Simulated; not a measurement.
# InGaP2: sliding across a plane

The task, for InGaP2: slide the crystal rigidly across a (0 0 -1) plane.

Computed with an electronic-structure code (DFT PBEsol, scalar-relativistic, plane waves, PAW, unless a step's input says otherwise).

## (1) The system as given

Symmetry: R3m, No. 160, trigonal system. The conventional cell has a = 4.055 Å, b = 4.055 Å, c = 19.903 Å, α = 90.00°, β = 90.00°, γ = 120.00°. In (site symmetry 3m) is surrounded by 4 P at 2.52 to 2.58 Å. Ga (site symmetry 3m) has 4 P at 2.38 to 2.45 Å in its first shell of neighbours. P (site symmetry 3m) is surrounded by 1 Ga at 2.38 Å and 3 In at 2.52 Å. P (site symmetry 3m) has 3 Ga at 2.45 Å and 1 In at 2.58 Å in its first shell of neighbours.

Coordinates:

```
In Ga P
1.0
    -2.02737   -3.51151    0.00000
     2.02737   -3.51151    0.00000
     0.00000    0.00000   19.90303
In Ga P
3 3 6
Direct
  0.00000 0.00000 0.50025
  0.33333 0.33333 0.83358
  0.66667 0.66667 0.16691
  0.00000 0.00000 0.00022
  0.33333 0.33333 0.33355
  0.66667 0.66667 0.66689
  0.00000 0.00000 0.11957
  0.33333 0.33333 0.45291
  0.66667 0.66667 0.78624
  0.00000 0.00000 0.62996
  0.33333 0.33333 0.96329
  0.66667 0.66667 0.29662
```

It goes back to an entry of the Materials Project, which need not be the stable form.

The cell is taken as given, not relaxed at this level.

## (2) The undisturbed cell

input.yaml reads:

```yaml
crystal:
  lattice:
    - [-2.0273717651, -3.511510903, 0.0]
    - [2.0273717651, -3.511510903, 0.0]
    - [0.0, -1.0e-10, 19.9030283178]
  atoms:
    - { symbol: In, position: [1.0, 1.0, 0.500247] }
    - { symbol: In, position: [0.3333333333, 0.3333333333, 0.8335803333] }
    - { symbol: In, position: [0.6666666667, 0.6666666667, 0.1669136667] }
    - { symbol: Ga, position: [1.0, 1.0, 0.000219] }
    - { symbol: Ga, position: [0.3333333333, 0.3333333333, 0.3335523333] }
    - { symbol: Ga, position: [0.6666666667, 0.6666666667, 0.6668856667] }
    - { symbol: P, position: [1.0, 1.0, 0.119575] }
    - { symbol: P, position: [0.3333333333, 0.3333333333, 0.4529083333] }
    - { symbol: P, position: [0.6666666667, 0.6666666667, 0.7862416667] }
    - { symbol: P, position: [1.0, 1.0, 0.629958] }
    - { symbol: P, position: [0.3333333333, 0.3333333333, 0.9632913333] }
    - { symbol: P, position: [0.6666666667, 0.6666666667, 0.2966246667] }
basis:
  ecutwfc: 420
kpoints:
  mp_grid: { grid: [9, 9, 2] }
hamiltonian:
  xc: pbesol
scf:
  occupations: { method: gaussian, width: 0.05 }
output:
  forces: true
  stress: true
  eigenvalues: true
  write_density: true
  write_potential: true
  elf: true
  volumetric_format: npy
```

Started as:

```console
dft run input.yaml --threads 2 --pin off --max-ram 5120MiB --backend cpu --events-out ev --progress --plain --runs-dir out
```

The program printed:

```text
Warning: RAYON_NUM_THREADS=2 ignored (pool sized by the plan → 2); use --threads N
Engine: dft, x86_64-unknown-linux-gnu
Pseudopotentials: kind: paw
Pseudopotential: In, paw, valence charge 13, recommended cutoff 420 eV (normal), In.paw
Pseudopotential: Ga, paw, valence charge 13, recommended cutoff 420 eV (normal), Ga.paw
Pseudopotential: P, paw, valence charge 5, recommended cutoff 420 eV (normal), P.paw
Functional definition: PBEsol
  exchange = pbesol_x
  correlation = pbesol_c
Crystal: 12 atoms, lattice volume = 283.385 Å³
Basis set: ecut = 420 eV, 5539 PW (Γ), exchange–correlation on 60×60×270 points (8 copies of the dense FFT grid, shifted against one another)
Bands: 66, of which v1, the nominal top of the filled ones, is band 54 counted from 1 (53 counted from 0)
Symmetry: 18 space group operations
Space group: R3m (ITA 160), of the structure as read, at distance tolerance 6.6e-5 Å
k-points: 24 of 162 (time reversal used)
Non-local potential: In, projectors of the file, l = 0: 2, l = 1: 2, l = 2: 2, l = 3: 2
Non-local potential: Ga, projectors of the file, l = 0: 2, l = 1: 2, l = 2: 3, l = 3: 1
Non-local potential: P, projectors of the file, l = 0: 2, l = 1: 2, l = 2: 2
PAW form: soft (Blöchl's): semilocal exchange-correlation on the pseudo side does not see the compensation charge
PAW frozen core: In, regenerated for the run's functional, and the local potential with it (the file was generated under x = pbe(κ = 0.804, μ = 0.2195149727645171), c = pbe(β = 0.06672455060314922))
PAW frozen core: Ga, regenerated for the run's functional, and the local potential with it (the file was generated under x = pbe(κ = 0.804, μ = 0.2195149727645171), c = pbe(β = 0.06672455060314922))
PAW frozen core: P, regenerated for the run's functional, and the local potential with it (the file was generated under x = pbe(κ = 0.804, μ = 0.2195149727645171), c = pbe(β = 0.06672455060314922))
PAW one-centre angular grid: In, 590 points (default); XC on 64 Gauss nodes
PAW one-centre angular grid: Ga, 590 points (default); XC on 64 Gauss nodes
PAW one-centre angular grid: P, 110 points (default); XC on 64 Gauss nodes
Initial density: superposition of atomic densities (neutral atoms: chi_scale 0, normalization atom), corrected by the library's trained network
Initial wavefunctions: pseudopotential atomic-orbital guess
Functional: x = pbesol(κ = 0.804, μ = 0.12345679012345678), c = pbesol(β = 0.046)
SCF iter   1: F=—  HF=-32249.287396 eV  |F-HF|=—  |Δ(HF+E_count)|=         —  Δρ=5.05e-3  dr2=1.23e-1  ethr=1.77e-3  ⟨swp⟩=8.7  Hψ=7296  notcnv=0  defer=4
preconditioner: auto → Resta (q_TF=auto, 2.323 Å⁻¹)  ε∞=4.0  [insulator: Δε(μ)=0.480 eV  Ē_g=13.339 eV  σ=0.050 eV  W_gap=1.00  n_scr=68 (ndim 8)  ℏωp=22.9 eV  f_vac=0.021  D(μ)=0.00/eV (n_scr^D=0)  ε∞_Penn≈4.0]
SCF iter   2: F=—  HF=-32249.248455 eV  |F-HF|=—  |Δ(HF+E_count)|=   3.89e-2  Δρ=2.19e-3  dr2=2.26e-2  ethr=1.14e-4  ⟨swp⟩=2.0  Hψ=2294  notcnv=0  defer=114
SCF iter   3: F=—  HF=-32249.244009 eV  |F-HF|=—  |Δ(HF+E_count)|=   4.45e-3  Δρ=7.10e-4  dr2=1.62e-3  ethr=2.09e-5  ⟨swp⟩=2.0  Hψ=2762  notcnv=0  defer=114
SCF iter   4: F=—  HF=-32249.243771 eV  |F-HF|=—  |Δ(HF+E_count)|=   2.38e-4  Δρ=3.41e-4  dr2=5.44e-4  ethr=1.50e-6  ⟨swp⟩=2.0  Hψ=2753  notcnv=0  defer=114
SCF iter   5: F=—  HF=-32249.243891 eV  |F-HF|=—  |Δ(HF+E_count)|=   1.20e-4  Δρ=1.19e-4  dr2=6.97e-5  ethr=5.04e-7  ⟨swp⟩=2.0  Hψ=2736  notcnv=0  defer=114
SCF iter   6: F=—  HF=-32249.244005 eV  |F-HF|=—  |Δ(HF+E_count)|=   1.15e-4  Δρ=2.90e-5  dr2=2.95e-6  ethr=6.45e-8  ⟨swp⟩=2.0  Hψ=2643  notcnv=0  defer=114
SCF iter   7: F=—  HF=-32249.244010 eV  |F-HF|=—  |Δ(HF+E_count)|=   4.21e-6  Δρ=5.91e-6  dr2=1.17e-7  ethr=2.73e-9  ⟨swp⟩=2.2  Hψ=2777  notcnv=0  defer=114
SCF iter   8: F=-32249.244010 eV  HF=-32249.244010 eV  |F-HF|=1.35e-9  |Δ(HF+E_count)|=   1.75e-7  Δρ=1.18e-6  dr2=4.99e-9  ethr=9.26e-11  ⟨swp⟩=17.6  Hψ=11674  notcnv=0
SCF 1 converged in 8 iterations: F = -32249.244010 eV  dr2 = 4.99e-9
SCF converged after 8 iterations
Free energy (F): -32249.244010 eV
Harris-Foulkes:  -32249.244010 eV  (|F-HF|=1.35e-9)
Internal energy: -32249.244010 eV  (E = F + TS)
E sigma→0 (E₀):  -32249.244010 eV
Fermi energy:    6.783563 eV
--- Per-component energies (eV) ---
  E_band       = -386.051844
  E_kinetic    = 1491.334256
  E_local      = -11001.741830  (includes V_loc(G=0)·N_el)
  E_nonlocal   = 2588.708826
  E_hartree    = 4781.598032
  E_xc         = -1207.164315
  E_vxc        = -832.108759  (∫ρ·V_xc dr)
  E_paw        = -21429.792209  (= ΣΔE_a)
  E_vpaw       = -2195.439532  (= ΣTr[D̂ρ^β])
  E_aug_tail   = -0.000245  (compensation charges beyond the density's cutoff)
  E_ewald      = -7475.759743
  E_core_change = 3.573217  (= ΣΔE_core)
  E_smearing   = -0.000000  (= −TS)
  E_closure    = 0.000000  (closes the sum)
  Σ components = -32249.244010   (vs F -32249.244010, Δ=0.00e0)
--- Forces (eV/Å), atoms counted from 1 ---
  atom   1  In    -0.00000000    -0.00000000     0.03785385
  atom   2  In    -0.00000000    -0.00000000     0.03785385
  atom   3  In    -0.00000000    -0.00000000     0.03785385
  atom   4  Ga    -0.00000000    -0.00000000     0.01213329
  atom   5  Ga    -0.00000000    -0.00000000     0.01213329
  atom   6  Ga    -0.00000000    -0.00000000     0.01213329
  atom   7  P      0.00000000    -0.00000000     0.00648066
  atom   8  P      0.00000000    -0.00000000     0.00648066
  atom   9  P      0.00000000    -0.00000000     0.00648066
  atom  10  P      0.00000000     0.00000000    -0.05646562
  atom  11  P      0.00000000     0.00000000    -0.05646562
  atom  12  P      0.00000000     0.00000000    -0.05646562
  max |Σ_I F_I| component: 6.54e-6 eV/Å
--- Stress (GPa, compression-positive) ---
       -2.611633      -0.000000      -0.000000
       -0.000000      -2.611633      -0.000000
       -0.000000      -0.000000      -2.599993
  P = ⅓ Tr σ = -2.6078 GPa (-26.078 kbar)
--- Band table (eV; the first three rows and the last of 24) ---
  k-point 0: bands = ["-8.1556", "-8.1541", "-8.1541", "-8.0975", "-8.0975", "-8.0970", "-8.0970", "-8.0970", "-8.0970", "-8.0390", "-8.0390", "-8.0386", "-8.0386", "-8.0386", "-8.0386", "-7.6391", "-7.6391", "-7.6347", "-7.5796", "-7.5796", "-7.5796", "-7.5796", "-7.5788", "-7.5788", "-7.4360", "-7.4360", "-7.4360", "-7.4360", "-7.4357", "-7.4357", "-5.2785", "-4.9755", "-4.9755", "-4.0897", "-4.0897", "-3.4680", "0.4127", "1.6297", "1.6297", "4.1306", "4.1306", "5.3733", "5.3733", "5.5159", "5.5159", "5.5159", "5.5159", "6.2724", "6.2724", "6.2724", "6.2724", "6.3600", "6.5419", "6.5419", "7.0217", "7.5651", "7.5651", "8.0520", "8.7136", "8.7136", "10.2902", "10.2902", "10.3590", "10.6475", "10.6475", "10.6475"]
  k-point 1: bands = ["-8.1551", "-8.1551", "-8.1536", "-8.0974", "-8.0974", "-8.0974", "-8.0974", "-8.0969", "-8.0969", "-8.0389", "-8.0389", "-8.0389", "-8.0389", "-8.0385", "-8.0385", "-7.6405", "-7.6362", "-7.6362", "-7.5798", "-7.5798", "-7.5790", "-7.5790", "-7.5790", "-7.5790", "-7.4361", "-7.4361", "-7.4358", "-7.4358", "-7.4358", "-7.4358", "-5.2000", "-5.2000", "-4.7306", "-4.4223", "-3.6645", "-3.6645", "0.7589", "0.7589", "2.6386", "2.9806", "5.4138", "5.4138", "5.4138", "5.4138", "5.4442", "5.4442", "5.5873", "5.5873", "6.1624", "6.1624", "6.4570", "6.4570", "6.4570", "6.4570", "7.4048", "7.4048", "7.6096", "8.3593", "8.3593", "8.7702", "10.3964", "10.3964", "10.4096", "10.4096", "10.4096", "10.4096"]
  k-point 2: bands = ["-8.1544", "-8.1534", "-8.1533", "-8.1012", "-8.1010", "-8.1008", "-8.0946", "-8.0942", "-8.0940", "-8.0403", "-8.0402", "-8.0400", "-8.0387", "-8.0384", "-8.0382", "-7.6450", "-7.6446", "-7.6396", "-7.5797", "-7.5785", "-7.5778", "-7.5715", "-7.5711", "-7.5706", "-7.4407", "-7.4406", "-7.4405", "-7.4351", "-7.4349", "-7.4348", "-5.1510", "-4.8540", "-4.8531", "-3.9803", "-3.9782", "-3.3709", "0.4728", "1.6300", "1.6360", "3.8366", "3.9108", "4.4789", "4.6510", "4.9538", "5.1852", "5.1990", "5.3656", "5.4049", "5.5386", "5.8140", "5.9842", "6.2787", "6.3208", "6.3209", "7.9368", "8.2842", "8.3369", "8.7201", "9.2094", "9.3423", "9.8040", "10.2039", "10.3412", "10.6203", "10.6517", "10.7061"]
  k-point 23: bands = ["-8.1477", "-8.1477", "-8.1477", "-8.1274", "-8.1274", "-8.1274", "-8.0788", "-8.0788", "-8.0788", "-8.0431", "-8.0431", "-8.0431", "-8.0404", "-8.0404", "-8.0404", "-7.7052", "-7.7052", "-7.7052", "-7.5370", "-7.5370", "-7.5370", "-7.5326", "-7.5326", "-7.5326", "-7.4439", "-7.4439", "-7.4439", "-7.4412", "-7.4412", "-7.4412", "-3.0214", "-3.0214", "-3.0214", "-2.8763", "-2.8763", "-2.8763", "0.3586", "0.3586", "0.3586", "0.9839", "0.9839", "0.9839", "2.9323", "2.9323", "2.9323", "3.1628", "3.1628", "3.1628", "4.4070", "4.4070", "4.4070", "4.6420", "4.6420", "4.6420", "9.2564", "9.2564", "9.2564", "9.3651", "9.3651", "9.3651", "11.2577", "11.2577", "11.2577", "11.6094", "11.6094", "11.6094"]
```

It took 34 s on 2 threads of Intel Xeon Platinum 8259CL at 2.50GHz (Skylake/Cascade Lake), shared host; peak memory 0.77 GiB.

Density in a lattice plane of the grid's cell (edges 4.05 and 19.90 Å, at 0.000 of the third edge), which holds In and Ga and P.

Ten even steps from ' ' (0.02 e/Å³) to '@' (52.38 e/Å³):
```
            
            
            
            
            
            
            
            
            
::          
            
            
            
            
            
            
            
            
            
@@          
```
Columns run along the first of these edges and rows up along the second, over one cell in 6 and 20 even steps from the bottom left corner. Atoms in the plane (fractional): In at (1.00, 0.50), Ga at (0.00, 0.00), P at (0.00, 0.12), P at (1.00, 0.63).

ELF in the same plane.

Ten even steps from '0' (0.00) to '9' (0.84):
```
236763
002320
012221
016861
004640
532223
097379
995159
221012
023532
327872
002320
004440
017971
003530
222222
595259
286168
551015
525652
```
Columns run along the first of these edges and rows up along the second, over one cell in 6 and 20 even steps from the bottom left corner. Atoms in the plane (fractional): In at (1.00, 0.50), Ga at (0.00, 0.00), P at (0.00, 0.12), P at (1.00, 0.63).

Both are smooth fields of the valence electrons: close to the nuclei they are not physical.

Outside the cores ELF peaks at 0.92 in the shell around P, 0.7 Å from P; 0.91 on the P–Ga line, 0.9 Å from P; 0.90 on the P–In line, 0.9 Å from P.

The cell is repeated 3 times, 12 atoms in all. Reference values: F = -32249.2440 eV; pressure -2.61 GPa; largest force 0.056 eV/Å; gap on the mesh 0.48 eV.

## (3) Next: sliding across a plane

The cut lies on the cell's a–b face, a (0 0 -1) plane of area 14.24 Å², between layers 2.58 Å apart (In below, P above); the cell is 19.9 Å thick. Vector c is tilted by f times 1·a + 0·b (length 4.055 Å) with the atoms' Cartesian places fixed: one unrelaxed fault per cell.

## (4) Point f = 0.200

input.yaml reads:

```yaml
crystal:
  lattice:
    - [-2.0273717651, -3.511510903, 0.0]
    - [2.0273717651, -3.511510903, 0.0]
    - [-0.405474353, -0.7023021806, 19.9030283178]
  atoms:
    - { symbol: In, position: [0.9463006, 1.0, 0.268497] }
    - { symbol: In, position: [0.2129672667, 0.3333333333, 0.6018303333] }
    - { symbol: In, position: [0.4796339333, 0.6666666667, 0.9351636667] }
    - { symbol: Ga, position: [0.8463062, 1.0, 0.768469] }
    - { symbol: Ga, position: [0.3129728667, 0.3333333333, 0.1018023333] }
    - { symbol: Ga, position: [0.5796395333, 0.6666666667, 0.4351356667] }
    - { symbol: P, position: [0.822435, 1.0, 0.887825] }
    - { symbol: P, position: [0.2891016667, 0.3333333333, 0.2211583333] }
    - { symbol: P, position: [0.5557683333, 0.6666666667, 0.5544916667] }
    - { symbol: P, position: [0.9203584, 1.0, 0.398208] }
    - { symbol: P, position: [0.1870250667, 0.3333333333, 0.7315413333] }
    - { symbol: P, position: [0.6536917333, 0.6666666667, 0.0648746667] }
basis:
  ecutwfc: 420
kpoints:
  mp_grid: { grid: [9, 9, 2] }
hamiltonian:
  xc: pbesol
scf:
  occupations: { method: gaussian, width: 0.05 }
output:
  forces: true
  stress: true
  eigenvalues: true
```

Started as:

```console
dft run input.yaml --threads 2 --pin off --max-ram 5120MiB --backend cpu --events-out ev --progress --plain --runs-dir out
```

The program printed, shortened:

```text
Warning: RAYON_NUM_THREADS=2 ignored (pool sized by the plan → 2); use --threads N
[...]
[... 5 set-up lines as earlier in the session ...]
[...]
Crystal: 12 atoms, lattice volume = 283.385 Å³
Basis set: ecut = 420 eV, 5535 PW (Γ), exchange–correlation on 60×60×270 points (8 copies of the dense FFT grid, shifted against one another)
Bands: 66, of which v1, the nominal top of the filled ones, is band 54 counted from 1 (53 counted from 0)
Symmetry: 1 space group operations
Space group: P1 (ITA 1), of the structure as read, at distance tolerance 6.6e-5 Å
k-points: 82 of 162 (time reversal used)
[...]
SCF iter   8: F=-32249.016374 eV  HF=-32249.016374 eV  |F-HF|=9.66e-8  |Δ(HF+E_count)|=   8.50e-7  Δρ=4.79e-6  dr2=7.39e-8  ethr=9.26e-11  ⟨swp⟩=10.2  Hψ=25087  notcnv=0
[...]
SCF converged after 8 iterations
Free energy (F): -32249.016374 eV
[...]
E sigma→0 (E₀):  -32249.016374 eV
Fermi energy:    6.769755 eV
[...]
--- Forces (eV/Å), atoms counted from 1 ---
  atom   1  In    -0.01806234    -0.02845175     0.01418054
  atom   2  In    -0.00435726    -0.01057778     0.01479165
  atom   3  In    -0.22141586    -0.36913838     0.36942149
  atom   4  Ga    -0.01354806    -0.06577998    -0.02326272
  atom   5  Ga    -0.12906085    -0.09050842     0.04333973
  atom   6  Ga    -0.00348592    -0.00621688    -0.00849625
  atom   7  P     -0.00507580    -0.04867301     0.00795787
  atom   8  P      0.05936610     0.09480759     0.04667468
[...]
--- Stress (GPa, compression-positive) ---
       -2.787730      -0.212653       0.478664
       -0.212653      -2.717649       1.103258
        0.478664       1.103258      -2.855088
  P = ⅓ Tr σ = -2.7868 GPa (-27.868 kbar)
--- Band table (eV; the first three rows and the last of 82) ---
[...]
```

Wall time 89 s (2 threads of Intel Xeon Platinum 8259CL at 2.50GHz (Skylake/Cascade Lake), shared host); peak memory 1.3 GiB.

## (5) f = 0.400

input.yaml reads:

```yaml
crystal:
  lattice:
    - [-2.0273717651, -3.511510903, 0.0]
    - [2.0273717651, -3.511510903, 0.0]
    - [-0.810948706, -1.4046043612, 19.9030283178]
  atoms:
    - { symbol: In, position: [0.8926012, 1.0, 0.268497] }
    - { symbol: In, position: [0.0926012, 0.3333333333, 0.6018303333] }
    - { symbol: In, position: [0.2926012, 0.6666666667, 0.9351636667] }
    - { symbol: Ga, position: [0.6926124, 1.0, 0.768469] }
    - { symbol: Ga, position: [0.2926124, 0.3333333333, 0.1018023333] }
    - { symbol: Ga, position: [0.4926124, 0.6666666667, 0.4351356667] }
    - { symbol: P, position: [0.64487, 1.0, 0.887825] }
    - { symbol: P, position: [0.24487, 0.3333333333, 0.2211583333] }
    - { symbol: P, position: [0.44487, 0.6666666667, 0.5544916667] }
    - { symbol: P, position: [0.8407168, 1.0, 0.398208] }
    - { symbol: P, position: [0.0407168, 0.3333333333, 0.7315413333] }
    - { symbol: P, position: [0.6407168, 0.6666666667, 0.0648746667] }
basis:
  ecutwfc: 420
kpoints:
  mp_grid: { grid: [9, 9, 2] }
hamiltonian:
  xc: pbesol
scf:
  occupations: { method: gaussian, width: 0.05 }
output:
  forces: true
  stress: true
  eigenvalues: true
```

Started as:

```console
dft run input.yaml --threads 2 --pin off --max-ram 5120MiB --backend cpu --events-out ev --progress --plain --runs-dir out
```

The program printed, shortened:

```text
[...]
SCF converged after 9 iterations
Free energy (F): -32248.448270 eV
[...]
E sigma→0 (E₀):  -32248.448270 eV
Entropy (-TS):   -0.000000 eV (-0.000 meV/atom)
Fermi energy:    6.747941 eV
[...]
--- Forces (eV/Å), atoms counted from 1 ---
  atom   1  In    -0.02090297    -0.02604717    -0.03879474
  atom   2  In    -0.00129505    -0.01320459    -0.03119287
  atom   3  In    -0.29416013    -0.40914531     0.47041099
  atom   4  Ga     0.05361332    -0.09478794    -0.09245438
  atom   5  Ga    -0.21670115    -0.02703965     0.10573915
  atom   6  Ga    -0.00320517    -0.00664217    -0.05259816
  atom   7  P      0.05809436    -0.05670103     0.00241467
  atom   8  P      0.06292796     0.08981696     0.12758898
[...]
--- Stress (GPa, compression-positive) ---
       -2.978219      -0.490173       0.165100
       -0.490173      -3.269817       1.309992
        0.165100       1.309992      -2.531637
  P = ⅓ Tr σ = -2.9266 GPa (-29.266 kbar)
--- Band table (eV; the first three rows and the last of 82) ---
[...]
```

Wall time 84 s (2 threads of Intel Xeon Platinum 8259CL at 2.50GHz (Skylake/Cascade Lake), shared host); peak memory 1.3 GiB.

## (6) Point f = 0.100

input.yaml reads:

```yaml
crystal:
  lattice:
    - [-2.0273717651, -3.511510903, 0.0]
    - [2.0273717651, -3.511510903, 0.0]
    - [-0.2027371765, -0.3511510903, 19.9030283178]
  atoms:
    - { symbol: In, position: [0.9731503, 1.0, 0.268497] }
    - { symbol: In, position: [0.2731503, 0.3333333333, 0.6018303333] }
    - { symbol: In, position: [0.5731503, 0.6666666667, 0.9351636667] }
    - { symbol: Ga, position: [0.9231531, 1.0, 0.768469] }
    - { symbol: Ga, position: [0.3231531, 0.3333333333, 0.1018023333] }
    - { symbol: Ga, position: [0.6231531, 0.6666666667, 0.4351356667] }
    - { symbol: P, position: [0.9112175, 1.0, 0.887825] }
    - { symbol: P, position: [0.3112175, 0.3333333333, 0.2211583333] }
    - { symbol: P, position: [0.6112175, 0.6666666667, 0.5544916667] }
    - { symbol: P, position: [0.9601792, 1.0, 0.398208] }
    - { symbol: P, position: [0.2601792, 0.3333333333, 0.7315413333] }
    - { symbol: P, position: [0.6601792, 0.6666666667, 0.0648746667] }
basis:
  ecutwfc: 420
kpoints:
  mp_grid: { grid: [9, 9, 2] }
hamiltonian:
  xc: pbesol
scf:
  occupations: { method: gaussian, width: 0.05 }
output:
  forces: true
  stress: true
  eigenvalues: true
```

Started as:

```console
dft run input.yaml --threads 2 --pin off --max-ram 5120MiB --backend cpu --events-out ev --progress --plain --runs-dir out
```

The program printed, shortened:

```text
Warning: RAYON_NUM_THREADS=2 ignored (pool sized by the plan → 2); use --threads N
[...]
[... 5 set-up lines as earlier in the session ...]
[...]
Crystal: 12 atoms, lattice volume = 283.385 Å³
Basis set: ecut = 420 eV, 5517 PW (Γ), exchange–correlation on 60×60×270 points (8 copies of the dense FFT grid, shifted against one another)
Bands: 66, of which v1, the nominal top of the filled ones, is band 54 counted from 1 (53 counted from 0)
[... 2 set-up lines as earlier in the session ...]
k-points: 82 of 162 (time reversal used)
[...]
SCF iter   9: F=-32249.188777 eV  HF=-32249.188777 eV  |F-HF|=1.96e-9  |Δ(HF+E_count)|=   2.31e-8  Δρ=9.31e-7  dr2=4.78e-9  ethr=9.26e-11  ⟨swp⟩=11.0  Hψ=19656  notcnv=0
[...]
SCF converged after 9 iterations
Free energy (F): -32249.188777 eV
[...]
E sigma→0 (E₀):  -32249.188777 eV
Fermi energy:    6.781702 eV
[...]
--- Forces (eV/Å), atoms counted from 1 ---
  atom   1  In    -0.00947322    -0.01564835     0.03161291
  atom   2  In    -0.00267434    -0.00540225     0.03172714
  atom   3  In    -0.09784880    -0.16717060     0.15092130
  atom   4  Ga    -0.01315976    -0.03292344     0.00267921
  atom   5  Ga    -0.05554026    -0.05899782     0.02025959
  atom   6  Ga    -0.00188592    -0.00330553     0.00669642
  atom   7  P     -0.01109345    -0.02889453     0.00711439
  atom   8  P      0.03172095     0.05252589     0.01708192
[...]
--- Stress (GPa, compression-positive) ---
       -2.692869      -0.075233       0.272995
       -0.075233      -2.595501       0.542411
        0.272995       0.542411      -2.705046
  P = ⅓ Tr σ = -2.6645 GPa (-26.645 kbar)
--- Band table (eV; the first three rows and the last of 82) ---
[...]
```

Wall time 98 s (2 threads of Intel Xeon Platinum 8259CL at 2.50GHz (Skylake/Cascade Lake), shared host); peak memory 1.3 GiB.

[end of part 1 of 2]
